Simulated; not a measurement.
# TlF: convergence and cost, part 2 of 2

Aim, for TlF: test the k-point mesh on the displaced cell.

DFT PBE, scalar-relativistic, plane waves, PAW. The steps go on from the part before.

## Step 5: K-point mesh on the displaced cell set to 4×4×4

The input, input.yaml:

```yaml
crystal:
  lattice:
    - [-0.0185328598, 2.7458249063, 3.0411319094]
    - [2.5906069417, -0.0414494016, 3.0628036607]
    - [2.5410269435, 2.7230660087, 0.0047795935]
  atoms:
    - { symbol: Tl, position: [-0.0586738164, 0.012829812, 0.0340636218] }
    - { symbol: F, position: [0.474826743, 0.5297229149, 0.5236695707] }
basis:
  ecutwfc: 420
kpoints:
  mp_grid: { grid: [4, 4, 4] }
hamiltonian:
  xc: pbe
scf:
  occupations: { method: gaussian, width: 0.02 }
output:
  forces: true
  stress: true
  eigenvalues: true
```

Log:

```text
Warning: RAYON_NUM_THREADS=2 ignored (pool sized by the plan → 2); use --threads N
Engine: dft, x86_64-unknown-linux-gnu
Pseudopotentials: kind: paw
Pseudopotential: Tl, paw, valence charge 13, recommended cutoff 420 eV (normal), Tl.paw
Pseudopotential: F, paw, valence charge 7, recommended cutoff 420 eV (normal), F.paw
Functional definition: PBE
  parameter kappa = 0.804
  parameter beta = 0.06672455060314922
  exchange = pbe_x(kappa = kappa, mu = beta*pi^2/3)
  correlation = pbe_c(beta = beta)
Crystal: 2 atoms, lattice volume = 43.264 Å³
Basis set: ecut = 420 eV, 843 PW (Γ), exchange–correlation on 60×54×50 points (8 copies of the dense FFT grid, shifted against one another)
Bands: 14, of which v1, the nominal top of the filled ones, is band 10 counted from 1 (9 counted from 0)
Symmetry: 1 space group operations
Space group: P1 (ITA 1), of the structure as read, at distance tolerance 3.5e-5 Å
k-points: 36 of 64 (time reversal used)
Non-local potential: Tl, projectors of the file, l = 0: 2, l = 1: 2, l = 2: 2, l = 3: 1
Non-local potential: F, projectors of the file, l = 0: 2, l = 1: 2, l = 2: 1
PAW form: soft (Blöchl's): semilocal exchange-correlation on the pseudo side does not see the compensation charge
PAW one-centre angular grid: Tl, 590 points (default); XC on 64 Gauss nodes
PAW one-centre angular grid: F, 110 points (default); XC on 64 Gauss nodes
Initial density: superposition of atomic densities (neutral atoms: chi_scale 0, normalization atom), corrected by the library's trained network
Initial wavefunctions: pseudopotential atomic-orbital guess
Functional: x = pbe(κ = 0.804, μ = 0.2195149727645171), c = pbe(β = 0.06672455060314922)
SCF iter   1: F=—  HF=-12253.025716 eV  |F-HF|=—  |Δ(HF+E_count)|=         —  Δρ=1.83e-3  dr2=3.30e-4  ethr=1.77e-3  ⟨swp⟩=6.0  Hψ=2741  notcnv=0
preconditioner: auto → none  [insulator: Δε(μ)=1.912 eV  Ē_g=15.395 eV  σ=0.020 eV  W_gap=1.00  n_scr=12 (ndim 8)  ℏωp=25.2 eV  f_vac=0.040  D(μ)=0.00/eV (n_scr^D=0)  ε∞_Penn≈3.7]
SCF iter   2: F=—  HF=-12253.025122 eV  |F-HF|=—  |Δ(HF+E_count)|=   5.95e-4  Δρ=9.19e-4  dr2=1.10e-4  ethr=1.65e-6  ⟨swp⟩=2.1  Hψ=1209  notcnv=0
SCF iter   3: F=—  HF=-12253.025161 eV  |F-HF|=—  |Δ(HF+E_count)|=   3.92e-5  Δρ=5.59e-4  dr2=6.99e-5  ethr=5.48e-7  ⟨swp⟩=2.0  Hψ=863  notcnv=0
SCF iter   4: F=—  HF=-12253.025158 eV  |F-HF|=—  |Δ(HF+E_count)|=   2.42e-6  Δρ=5.55e-5  dr2=6.40e-7  ethr=3.49e-7  ⟨swp⟩=2.0  Hψ=631  notcnv=0
iter 5 did not close the SCF: its close was put off for the readings that it lacked (scf_convergence_deferred on its scf_iter line)
SCF iter   5: F=-12253.025159 eV  HF=-12253.025159 eV  |F-HF|=6.98e-8  |Δ(HF+E_count)|=   7.81e-7  Δρ=1.33e-5  dr2=3.49e-8  ethr=3.20e-9  ⟨swp⟩=2.6  Hψ=861  notcnv=0
SCF iter   6: F=-12253.025159 eV  HF=-12253.025159 eV  |F-HF|=6.71e-9  |Δ(HF+E_count)|=   7.52e-8  Δρ=3.90e-6  dr2=3.45e-9  ethr=1.75e-10  ⟨swp⟩=2.0  Hψ=1761  notcnv=0
SCF 1 converged in 6 iterations: F = -12253.025159 eV  dr2 = 3.45e-9
SCF converged after 6 iterations
Free energy (F): -12253.025159 eV
Harris-Foulkes:  -12253.025159 eV  (|F-HF|=6.71e-9)
Internal energy: -12253.025159 eV  (E = F + TS)
E sigma→0 (E₀):  -12253.025159 eV
Fermi energy:    6.685616 eV
--- Per-component energies (eV) ---
  E_band       = -47.314409
  E_kinetic    = 538.617548
  E_local      = -1547.691115  (includes V_loc(G=0)·N_el)
  E_nonlocal   = 391.529458
  E_hartree    = 575.189618
  E_xc         = -311.576436
  E_vxc        = -245.283402  (∫ρ·V_xc dr)
  E_paw        = -10362.157491  (= ΣΔE_a)
  E_vpaw       = -334.867724  (= ΣTr[D̂ρ^β])
  E_aug_tail   = 0.002085  (compensation charges beyond the density's cutoff)
  E_ewald      = -1536.938825
  E_smearing   = -0.000000  (= −TS)
  E_closure    = -0.000000  (closes the sum)
  Σ components = -12253.025159   (vs F -12253.025159, Δ=0.00e0)
--- Forces (eV/Å), atoms counted from 1 ---
  atom   1  Tl     0.02983798     0.02086409    -0.07209170
  atom   2  F     -0.02982517    -0.02084407     0.07204946
  max |Σ_I F_I| component: 4.22e-5 eV/Å
--- Stress (GPa, compression-positive) ---
        8.339365       0.129694      -0.030629
        0.129694       3.580946       0.018906
       -0.030629       0.018906       0.375173
  P = ⅓ Tr σ = 4.0985 GPa (40.985 kbar)
--- Band table (eV; the first three rows and the last of 36) ---
  k-point 0: bands = ["-15.6139", "-3.9517", "-3.8899", "-3.8824", "-3.8763", "-3.6932", "0.7235", "2.6840", "2.9314", "3.0900", "14.3146", "15.5418", "16.4447", "17.9891"]
  k-point 1: bands = ["-15.5722", "-3.9411", "-3.9184", "-3.8621", "-3.8167", "-3.7843", "0.4693", "3.0098", "3.0902", "3.9696", "10.9677", "13.3268", "14.7382", "16.7301"]
  k-point 2: bands = ["-15.5303", "-3.9904", "-3.9673", "-3.9338", "-3.7741", "-3.6979", "0.4386", "3.1145", "3.2502", "5.7314", "7.6398", "12.2013", "13.8026", "16.6293"]
  k-point 35: bands = ["-15.5311", "-3.9980", "-3.9650", "-3.9342", "-3.7750", "-3.6981", "0.4399", "3.1251", "3.2567", "5.6912", "7.6444", "12.2124", "13.8037", "16.6972"]
```

It took 0.52 s on 2 threads of an x86-64 CPU, shared host; peak memory 0.37 GiB.

Read-out: -6126.5126 eV/atom at zero smearing, pressure 4.10 GPa, largest force 0.081 eV/Å and a gap of 1.91 eV on the mesh.

## Step 6: K-point mesh on the displaced cell: 6×6×6

Edit input.yaml of step 5 so:

```diff
@@ -11,3 +11,3 @@
 kpoints:
-  mp_grid: { grid: [4, 4, 4] }
+  mp_grid: { grid: [6, 6, 6] }
 hamiltonian:
```

Log:

```text
Warning: RAYON_NUM_THREADS=2 ignored (pool sized by the plan → 2); use --threads N
Engine: dft, x86_64-unknown-linux-gnu
Pseudopotentials: kind: paw
Pseudopotential: Tl, paw, valence charge 13, recommended cutoff 420 eV (normal), Tl.paw
Pseudopotential: F, paw, valence charge 7, recommended cutoff 420 eV (normal), F.paw
Functional definition: PBE
  parameter kappa = 0.804
  parameter beta = 0.06672455060314922
  exchange = pbe_x(kappa = kappa, mu = beta*pi^2/3)
  correlation = pbe_c(beta = beta)
Crystal: 2 atoms, lattice volume = 43.264 Å³
Basis set: ecut = 420 eV, 843 PW (Γ), exchange–correlation on 60×54×50 points (8 copies of the dense FFT grid, shifted against one another)
Bands: 14, of which v1, the nominal top of the filled ones, is band 10 counted from 1 (9 counted from 0)
Symmetry: 1 space group operations
Space group: P1 (ITA 1), of the structure as read, at distance tolerance 3.5e-5 Å
k-points: 112 of 216 (time reversal used)
Non-local potential: Tl, projectors of the file, l = 0: 2, l = 1: 2, l = 2: 2, l = 3: 1
Non-local potential: F, projectors of the file, l = 0: 2, l = 1: 2, l = 2: 1
PAW form: soft (Blöchl's): semilocal exchange-correlation on the pseudo side does not see the compensation charge
PAW one-centre angular grid: Tl, 590 points (default); XC on 64 Gauss nodes
PAW one-centre angular grid: F, 110 points (default); XC on 64 Gauss nodes
Initial density: superposition of atomic densities (neutral atoms: chi_scale 0, normalization atom), corrected by the library's trained network
Initial wavefunctions: pseudopotential atomic-orbital guess
Functional: x = pbe(κ = 0.804, μ = 0.2195149727645171), c = pbe(β = 0.06672455060314922)
SCF iter   1: F=—  HF=-12253.031514 eV  |F-HF|=—  |Δ(HF+E_count)|=         —  Δρ=1.70e-3  dr2=2.70e-4  ethr=1.77e-3  ⟨swp⟩=6.0  Hψ=8472  notcnv=0
preconditioner: auto → none  [insulator: Δε(μ)=1.912 eV  Ē_g=15.403 eV  σ=0.020 eV  W_gap=1.00  n_scr=12 (ndim 8)  ℏωp=25.2 eV  f_vac=0.040  D(μ)=0.00/eV (n_scr^D=0)  ε∞_Penn≈3.7]
SCF iter   2: F=—  HF=-12253.030909 eV  |F-HF|=—  |Δ(HF+E_count)|=   6.06e-4  Δρ=7.90e-4  dr2=5.58e-5  ethr=1.35e-6  ⟨swp⟩=2.0  Hψ=3698  notcnv=0
SCF iter   3: F=—  HF=-12253.030970 eV  |F-HF|=—  |Δ(HF+E_count)|=   6.15e-5  Δρ=3.79e-4  dr2=4.46e-5  ethr=2.79e-7  ⟨swp⟩=2.0  Hψ=2688  notcnv=0
SCF iter   4: F=—  HF=-12253.030960 eV  |F-HF|=—  |Δ(HF+E_count)|=   1.00e-5  Δρ=5.77e-5  dr2=7.32e-7  ethr=2.23e-7  ⟨swp⟩=2.0  Hψ=2643  notcnv=0
iter 5 did not close the SCF: its close was put off for the readings that it lacked (scf_convergence_deferred on its scf_iter line)
SCF iter   5: F=-12253.030961 eV  HF=-12253.030961 eV  |F-HF|=1.24e-7  |Δ(HF+E_count)|=   5.84e-7  Δρ=1.46e-5  dr2=3.81e-8  ethr=3.66e-9  ⟨swp⟩=2.1  Hψ=2052  notcnv=0
SCF iter   6: F=-12253.030961 eV  HF=-12253.030961 eV  |F-HF|=5.92e-9  |Δ(HF+E_count)|=   1.27e-7  Δρ=4.02e-6  dr2=4.66e-9  ethr=1.90e-10  ⟨swp⟩=2.0  Hψ=5661  notcnv=0
SCF 1 converged in 6 iterations: F = -12253.030961 eV  dr2 = 4.66e-9
SCF converged after 6 iterations
Free energy (F): -12253.030961 eV
Harris-Foulkes:  -12253.030961 eV  (|F-HF|=5.92e-9)
Internal energy: -12253.030961 eV  (E = F + TS)
E sigma→0 (E₀):  -12253.030961 eV
Fermi energy:    6.681656 eV
--- Per-component energies (eV) ---
  E_band       = -47.404844
  E_kinetic    = 538.591593
  E_local      = -1547.588260  (includes V_loc(G=0)·N_el)
  E_nonlocal   = 391.517195
  E_hartree    = 575.113430
  E_xc         = -311.557897
  E_vxc        = -245.262041  (∫ρ·V_xc dr)
  E_paw        = -10362.170281  (= ΣΔE_a)
  E_vpaw       = -334.891549  (= ΣTr[D̂ρ^β])
  E_aug_tail   = 0.002084  (compensation charges beyond the density's cutoff)
  E_ewald      = -1536.938825
  E_smearing   = -0.000000  (= −TS)
  E_closure    = 0.000000  (closes the sum)
  Σ components = -12253.030961   (vs F -12253.030961, Δ=0.00e0)
--- Forces (eV/Å), atoms counted from 1 ---
  atom   1  Tl     0.03013806     0.02283749    -0.06602803
  atom   2  F     -0.03011926    -0.02276362     0.06607268
  max |Σ_I F_I| component: 7.39e-5 eV/Å
--- Stress (GPa, compression-positive) ---
        8.210945       0.114525      -0.029416
        0.114525       3.474780       0.020827
       -0.029416       0.020827       0.339446
  P = ⅓ Tr σ = 4.0084 GPa (40.084 kbar)
--- Band table (eV; the first three rows and the last of 112) ---
  k-point 0: bands = ["-15.6234", "-3.9528", "-3.8913", "-3.8836", "-3.8778", "-3.6946", "0.7222", "2.6751", "2.9226", "3.0816", "14.3143", "15.5409", "16.4431", "17.9865"]
  k-point 1: bands = ["-15.6026", "-3.9220", "-3.9069", "-3.8739", "-3.8637", "-3.7467", "0.5549", "2.8759", "3.0592", "3.4240", "12.5650", "14.1122", "15.3076", "17.0020"]
  k-point 2: bands = ["-15.5609", "-3.9682", "-3.9407", "-3.8879", "-3.7931", "-3.7585", "0.4299", "3.0883", "3.1284", "4.6173", "9.4651", "12.7202", "14.2476", "16.6213"]
  k-point 111: bands = ["-15.5407", "-3.9994", "-3.9663", "-3.9358", "-3.7764", "-3.6993", "0.4361", "3.1166", "3.2480", "5.6849", "7.6428", "12.2116", "13.8029", "16.6945"]
```

Wall time 1.2 s (2 threads of an x86-64 CPU, shared host); peak memory 0.42 GiB.

Read-out: -6126.5155 eV/atom at zero smearing, pressure 4.01 GPa, largest force 0.076 eV/Å and a gap of 1.91 eV on the mesh.

## Step 7: Summary: the k-point mesh on the displaced cell

Energies are per atom, extrapolated to zero smearing, and count from the run at 8×8×8. Pressure is positive in compression.

| mesh | ΔE (meV/atom) | pressure (GPa) | largest change of a force component (eV/Å) | gap on the mesh (eV) | irreducible points | SCF cycles | CPU time |
| --- | --- | --- | --- | --- | --- | --- | --- |
| 1×1×1 | -1681 | -20.03 | 0.616 | 9.673 | 1 | 8 | 0.34 s |
| 2×2×2 | 138 | 6.96 | 0.148 | 1.884 | 8 | 6 | 0.38 s |
| 4×4×4 | 2.99 | 4.10 | 0.007 | 1.908 | 36 | 6 | 0.9 s |
| 6×6×6 | 0.09 | 4.01 | 0.000 | 1.913 | 112 | 6 | 2.2 s |
| 8×8×8 | 0.00 | 4.00 | 0.000 | 1.913 | 260 | 6 | 4.5 s |

CPU times come from a shared host, so they are rough.

## Step 8: Results

What follows sums up all 2 parts.

| quantity | value |
| --- | --- |
| k-point mesh on the displaced cell: within 10 and 1 meV/atom of 8×8×8 from | 4×4×4; 6×6×6 |

In words: For the k-point mesh on the displaced cell, the energy stays within 1 meV/atom of the reference from 6×6×6 on, at about 0.49 of the reference's time. The reference is only the best run made, not a proven limit. A mesh shows the true gap only if it holds both band edges, so the gap need not fall steadily as the mesh grows. The error changes sign along the series, since a k mesh isn't variational. Forces stay within 0.01 eV/Å of the reference from 4×4×4 on. Spin-orbit coupling is left out, which matters for the bands of Tl.
